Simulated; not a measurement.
# In2O3: rattled cells

The task, for In2O3: see what random moves of the atoms cost.

Computed with an electronic-structure code (DFT r2SCAN, scalar-relativistic, plane waves, PAW, unless a step's input says otherwise).

## Step 1: The system as given

The structure is trigonal, space group R-3c (No. 167). Conventional cell: a = 5.508 Å, b = 5.508 Å, c = 14.560 Å, α = 90.00°, β = 90.00°, γ = 120.00°. In (site symmetry 3) is surrounded by 6 O at 2.13 to 2.26 Å. O (site symmetry 2) is surrounded by 4 In at 2.13 to 2.26 Å.

Coordinates:

```xyz
10
Lattice="2.7539 1.5900 4.8534 -2.7539 1.5900 4.8534 0.0000 -3.1800 4.8534" Properties=species:S:1:pos:R:3 pbc="T T T"
In    0.0000    0.0000    5.1990
In    0.0000    0.0000    2.0811
In    0.0000    0.0000    9.3612
In    0.0000    0.0000   12.4792
O    -1.1204    1.5900    8.4935
O    -0.8167   -1.7653    8.4935
O     1.9372    0.1753    8.4935
O     1.1204   -1.5900    6.0668
O     0.8167    1.7653    6.0668
O    -1.9372   -0.1753    6.0668
```

This cell was relaxed beforehand with the same method: volume 12.75 Å³/atom, gap on the mesh 1.80 eV.

## Step 2: Zero of energy

Reference values: F = -25861.4693 eV; pressure 0.01 GPa; largest force 0.002 eV/Å; gap on the mesh 1.80 eV. It was computed beforehand with the settings of the runs below.

## Step 3: The scan: rattled cells

All atoms are moved at random with no net shift, in some cells together with a random strain.

## Step 4: At rms move = 0.264 Å

File input.yaml:

```yaml
crystal:
  lattice:
    - [2.7539365881, 1.5899860304, 4.8534198897]
    - [-2.7539365881, 1.5899860304, 4.8534198897]
    - [0.0, -3.1799720609, 4.8534198897]
  atoms:
    - { symbol: In, position: [0.3309232014, 0.4042745002, 0.333627738] }
    - { symbol: In, position: [0.197183716, 0.085707626, 0.1526624087] }
    - { symbol: In, position: [0.633353095, 0.6818891128, 0.6518766806] }
    - { symbol: In, position: [0.7990145218, 0.8561677592, 0.8990304343] }
    - { symbol: O, position: [0.5345839051, 0.9134468039, 0.2484965148] }
    - { symbol: O, position: [0.2048434046, 0.5920822067, 0.9341752056] }
    - { symbol: O, position: [0.956700925, 0.2850638564, 0.5220943466] }
    - { symbol: O, position: [0.4581364206, -0.0063126167, 0.8139818607] }
    - { symbol: O, position: [0.7843095396, 0.4371566694, 0.0447956609] }
    - { symbol: O, position: [0.100951271, 0.7505240823, 0.3992591499] }
basis:
  ecutwfc: 500
kpoints:
  mp_grid: { grid: [6, 6, 6] }
hamiltonian:
  xc: r2scan
scf:
  occupations: { method: gaussian, width: 0.05 }
output:
  forces: true
  stress: true
  eigenvalues: true
```

Run with:

```console
$ dft run input.yaml --threads 2 --pin off --max-ram 5120MiB --backend cpu --events-out ev --progress --plain --runs-dir out
```

The log of the run (excerpt; [...] marks lines left out):

```text
Warning: RAYON_NUM_THREADS=2 ignored (pool sized by the plan → 2); use --threads N
[...]
Pseudopotentials: kind: paw
Pseudopotential: In, paw, valence charge 13, recommended cutoff 500 eV (meta_gga), In.paw
Pseudopotential: O, paw, valence charge 6, recommended cutoff 500 eV (meta_gga), O.paw
Functional definition: r2SCAN
[...]
Crystal: 10 atoms, lattice volume = 127.511 Å³
Basis set: ecut = 500 eV, 3227 PW (Γ), exchange–correlation on 180×180×180 points (64 copies of the dense FFT grid, shifted against one another)
Bands: 54, of which v1, the nominal top of the filled ones, is band 44 counted from 1 (43 counted from 0)
Symmetry: 1 space group operations
Space group: P1 (ITA 1), of the structure as read, at distance tolerance 5.0e-5 Å
k-points: 112 of 216 (time reversal used)
[...]
SCF iter   1: F=—  HF=-25854.809224 eV  |F-HF|=—  |Δ(HF+E_count)|=         —  Δρ=1.21e-2  dr2=1.51e-1  dr2_τ=4.93e-1  ethr=1.77e-3  ⟨swp⟩=6.0  Hψ=26144  notcnv=0  defer=47
[...]
SCF iter   9: F=-25854.986614 eV  HF=-25854.986614 eV  |F-HF|=5.75e-10  |Δ(HF+E_count)|=   4.13e-8  Δρ=4.15e-6  dr2=1.76e-8  dr2_τ=2.29e-9  ethr=1.14e-10  ⟨swp⟩=9.0  Hψ=27704  notcnv=0
[...]
SCF converged after 9 iterations
Free energy (F): -25854.986614 eV
[...]
E sigma→0 (E₀):  -25854.986614 eV
Fermi energy:    9.524596 eV
[...]
--- Forces (eV/Å), atoms counted from 1 ---
  atom   1  In     5.36524460     0.15361450    -2.98302526
  atom   2  In   -11.49350369    -0.49533735     1.85936295
  atom   3  In     2.16006687    -0.02582679    -3.70651434
  atom   4  In     6.88557836     6.64708228     2.68821460
  atom   5  O     -0.14436209    -4.63982913     7.19923018
  atom   6  O      2.41782744     0.79104827     1.37476914
  atom   7  O      0.08712629    -1.16709238    -0.03884555
  atom   8  O     -1.19650234     5.64602922    -4.15610059
[...]
--- Stress (GPa, compression-positive) ---
       28.347242       8.888577      -7.434889
        8.888564      21.854356      -4.845729
       -7.434874      -4.845718      26.738761
  P = ⅓ Tr σ = 25.6468 GPa (256.468 kbar)
--- Band table (eV; the first three rows and the last of 112) ---
[...]
```

It took 48 s on 2 threads of Intel Xeon Platinum 8488C (Sapphire Rapids), shared host; peak memory 1.2 GiB.

## Step 5: Point rms move = 0.245 Å

File input.yaml:

```yaml
crystal:
  lattice:
    - [2.4946377778, 1.6640673965, 5.1076954411]
    - [-2.6856736489, 1.8894988373, 5.1422417687]
    - [0.099711419, -3.0885041679, 4.9726137283]
  atoms:
    - { symbol: In, position: [0.3544006787, 0.3279088291, 0.3934814948] }
    - { symbol: In, position: [0.126505603, 0.1510152287, 0.145577896] }
    - { symbol: In, position: [0.6842116302, 0.557155242, 0.6480556325] }
    - { symbol: In, position: [0.8665404646, 0.8371993556, 0.8671728528] }
    - { symbol: O, position: [0.5515671063, 0.9793202515, 0.2725590255] }
    - { symbol: O, position: [0.2267655398, 0.5493876106, 0.9771517581] }
    - { symbol: O, position: [0.9446159395, 0.2780431934, 0.5529243299] }
    - { symbol: O, position: [0.4669807796, 0.105696923, 0.6971966398] }
    - { symbol: O, position: [0.7652639489, 0.4678937912, 0.0322889685] }
    - { symbol: O, position: [0.0131483095, 0.746379575, 0.4135914022] }
basis:
  ecutwfc: 500
kpoints:
  mp_grid: { grid: [6, 6, 6] }
hamiltonian:
  xc: r2scan
scf:
  occupations: { method: gaussian, width: 0.05 }
output:
  forces: true
  stress: true
  eigenvalues: true
```

Run with:

```console
$ dft run input.yaml --threads 2 --pin off --max-ram 5120MiB --backend cpu --events-out ev --progress --plain --runs-dir out
```

The log of the run (excerpt; [...] marks lines left out):

```text
Warning: RAYON_NUM_THREADS=2 ignored (pool sized by the plan → 2); use --threads N
[...]
[... 4 set-up lines as earlier in the session ...]
[...]
Crystal: 10 atoms, lattice volume = 127.540 Å³
Basis set: ecut = 500 eV, 3237 PW (Γ), exchange–correlation on 180×180×180 points (64 copies of the dense FFT grid, shifted against one another)
Bands: 54, of which v1, the nominal top of the filled ones, is band 44 counted from 1 (43 counted from 0)
[... 2 set-up lines as earlier in the session ...]
k-points: 112 of 216 (time reversal used)
[...]
SCF converged after 8 iterations
Free energy (F): -25851.543803 eV
[...]
E sigma→0 (E₀):  -25851.543803 eV
Fermi energy:    9.625243 eV
[...]
--- Forces (eV/Å), atoms counted from 1 ---
  atom   1  In    -4.09262546     7.31208507    -2.67418594
  atom   2  In     2.68025537    -0.51805218     0.79222557
  atom   3  In   -30.80400284    -4.25964144    12.05634817
  atom   4  In    -2.50430597     0.75407324    -1.71457078
  atom   5  O      1.65811327     0.32237208    -3.97580873
  atom   6  O      2.25118177     0.99461998     0.63992933
  atom   7  O     28.49723777     2.71358467   -13.50197533
  atom   8  O      4.60456159    -7.69965541     6.06614761
[...]
--- Stress (GPa, compression-positive) ---
       74.299029       7.237637     -13.079944
        7.237663       3.668196     -12.149009
      -13.079923     -12.148992      11.549648
  P = ⅓ Tr σ = 29.8390 GPa (298.390 kbar)
--- Band table (eV; the first three rows and the last of 112) ---
[...]
```

Wall time 51 s (2 threads of Intel Xeon Platinum 8488C (Sapphire Rapids), shared host); peak memory 1.2 GiB.

## Step 6: At rms move = 0.217 Å

File input.yaml:

```yaml
crystal:
  lattice:
    - [2.7493707312, 1.5643349994, 4.8719847003]
    - [-2.7868463366, 1.6157084574, 4.8764191735]
    - [0.025752917, -3.1271111555, 4.8568612531]
  atoms:
    - { symbol: In, position: [0.377617432, 0.3180164988, 0.3757247735] }
    - { symbol: In, position: [0.1274652856, 0.1866274495, 0.1849524909] }
    - { symbol: In, position: [0.6086020535, 0.6730313645, 0.6600031095] }
    - { symbol: In, position: [0.8574315139, 0.8367294686, 0.8693765962] }
    - { symbol: O, position: [0.512209274, 0.9754371276, 0.2518686621] }
    - { symbol: O, position: [0.3038759769, 0.5500792333, 0.9220338694] }
    - { symbol: O, position: [0.9684539268, 0.2162847656, 0.5303821342] }
    - { symbol: O, position: [0.4555880067, 0.0703372599, 0.7198626812] }
    - { symbol: O, position: [0.7369297024, 0.4227034821, 0.0386649904] }
    - { symbol: O, position: [0.0518268282, 0.7507533501, 0.4471306926] }
basis:
  ecutwfc: 500
kpoints:
  mp_grid: { grid: [6, 6, 6] }
hamiltonian:
  xc: r2scan
scf:
  occupations: { method: gaussian, width: 0.05 }
output:
  forces: true
  stress: true
  eigenvalues: true
```

Run with:

```console
$ dft run input.yaml --threads 2 --pin off --max-ram 5120MiB --backend cpu --events-out ev --progress --plain --runs-dir out
```

The log of the run (excerpt; [...] marks lines left out):

```text
Warning: RAYON_NUM_THREADS=2 ignored (pool sized by the plan → 2); use --threads N
[...]
[... 4 set-up lines as earlier in the session ...]
[...]
Crystal: 10 atoms, lattice volume = 127.126 Å³
Basis set: ecut = 500 eV, 3243 PW (Γ), exchange–correlation on 180×180×180 points (64 copies of the dense FFT grid, shifted against one another)
Bands: 54, of which v1, the nominal top of the filled ones, is band 44 counted from 1 (43 counted from 0)
[... 2 set-up lines as earlier in the session ...]
k-points: 112 of 216 (time reversal used)
[...]
SCF converged after 8 iterations
Free energy (F): -25855.959806 eV
[...]
E sigma→0 (E₀):  -25855.959806 eV
Fermi energy:    9.483312 eV
[...]
--- Forces (eV/Å), atoms counted from 1 ---
  atom   1  In    -5.14159659     3.04585939     0.13543356
  atom   2  In     2.75090461     7.75433101   -10.71779048
  atom   3  In     3.83835298     7.01500938     3.06540917
  atom   4  In    -0.41129862     0.45056037    -0.35578572
  atom   5  O      3.92990457     0.76832097    -0.15137101
  atom   6  O     -3.91468966    -7.39404553    -4.87906042
  atom   7  O     -4.55190646    -7.76913477     7.28508317
  atom   8  O      2.24371502    -4.77281962     3.27329519
[...]
--- Stress (GPa, compression-positive) ---
        8.336782       2.532951       3.004073
        2.532947      33.636334      -6.236591
        3.004085      -6.236587      21.490940
  P = ⅓ Tr σ = 21.1547 GPa (211.547 kbar)
--- Band table (eV; the first three rows and the last of 112) ---
[...]
```

Run time: 48 s. Hardware: 2 threads of Intel Xeon Platinum 8488C (Sapphire Rapids), shared host; peak memory 1.2 GiB.

## Step 7: rms move = 0.095 Å

File input.yaml:

```yaml
crystal:
  lattice:
    - [2.8217438523, 1.5628139996, 4.8239171194]
    - [-2.798726478, 1.5250426252, 4.8232305042]
    - [-0.0212022826, -3.1469935561, 4.8429471396]
  atoms:
    - { symbol: In, position: [0.3558392321, 0.3378702931, 0.3641466356] }
    - { symbol: In, position: [0.1531411073, 0.1177379595, 0.1430458975] }
    - { symbol: In, position: [0.6343480044, 0.6493314672, 0.6407491479] }
    - { symbol: In, position: [0.8567462704, 0.8638538609, 0.8489175002] }
    - { symbol: O, position: [0.5338997591, 0.9421629966, 0.2759775128] }
    - { symbol: O, position: [0.2501893524, 0.5660830449, 0.9493919491] }
    - { symbol: O, position: [0.9677358752, 0.2677415653, 0.5191744057] }
    - { symbol: O, position: [0.4514389785, 0.0455132871, 0.7523223546] }
    - { symbol: O, position: [0.7434706431, 0.4602754091, 0.0376224585] }
    - { symbol: O, position: [0.0531907777, 0.7494301164, 0.4686521382] }
basis:
  ecutwfc: 500
kpoints:
  mp_grid: { grid: [6, 6, 6] }
hamiltonian:
  xc: r2scan
scf:
  occupations: { method: gaussian, width: 0.05 }
output:
  forces: true
  stress: true
  eigenvalues: true
```

Run with:

```console
$ dft run input.yaml --threads 2 --pin off --max-ram 5120MiB --backend cpu --events-out ev --progress --plain --runs-dir out
```

The log of the run (excerpt; [...] marks lines left out):

```text
[...]
SCF converged after 8 iterations
Free energy (F): -25860.740564 eV
[...]
E sigma→0 (E₀):  -25860.740564 eV
Fermi energy:    9.430767 eV
[...]
--- Forces (eV/Å), atoms counted from 1 ---
  atom   1  In    -0.98037526     1.21745181     0.95014226
  atom   2  In    -1.82177385     0.88374523     0.61711265
  atom   3  In     1.84525334    -0.56157212     0.70726509
  atom   4  In     0.31859595    -0.69380684     0.56529761
  atom   5  O     -0.18247475     2.22235202    -1.03086603
  atom   6  O     -0.16382445    -0.83719465    -0.80119498
  atom   7  O     -0.47001763    -1.48122846    -0.73242324
  atom   8  O      0.21686043     0.15558858     0.55186948
[...]
--- Stress (GPa, compression-positive) ---
       -2.592640      -1.847474       0.864470
       -1.847474       8.287582      -0.206174
        0.864472      -0.206177       2.956548
  P = ⅓ Tr σ = 2.8838 GPa (28.838 kbar)
--- Band table (eV; the first three rows and the last of 112) ---
[...]
```

Run time: 45 s. Hardware: 2 threads of Intel Xeon Platinum 8488C (Sapphire Rapids), shared host; peak memory 1.2 GiB.

## Step 8: Results of the scan

All points in order; energies are free energies above the reference cell:

```
rms move (Å)  ΔE (meV/atom)  largest force (eV/Å)  shortest distance (Å)  pressure (GPa)  gap on the mesh (eV)
       0.000            0.0                  0.00                   2.13             0.0                  1.80
       0.095           72.9                  2.46                   1.99             2.9                  1.61
       0.217          551.0                 13.51                   1.73            21.2                  1.41
       0.245          992.6                 33.35                   1.52            29.8                  0.82
       0.264          648.3                 11.65                   1.82            25.6                  1.18
```

## Step 9: Results

| quantity | value |
| --- | --- |
| costliest cell | 992.6 meV/atom at an rms move of 0.245 Å |

The cost runs from 72.9 to 992.6 meV/atom. Energy over the square of the rms move lies between 8.1 and 16.6 eV/Å² per atom; a harmonic solid under isotropic random moves would keep it roughly constant, while strain and close contacts change it. The gap on the mesh stays between 0.82 and 1.80 eV. Where forces pass 15 eV/Å atoms stand far too close, the PAW spheres overlap strongly and those numbers are rough.
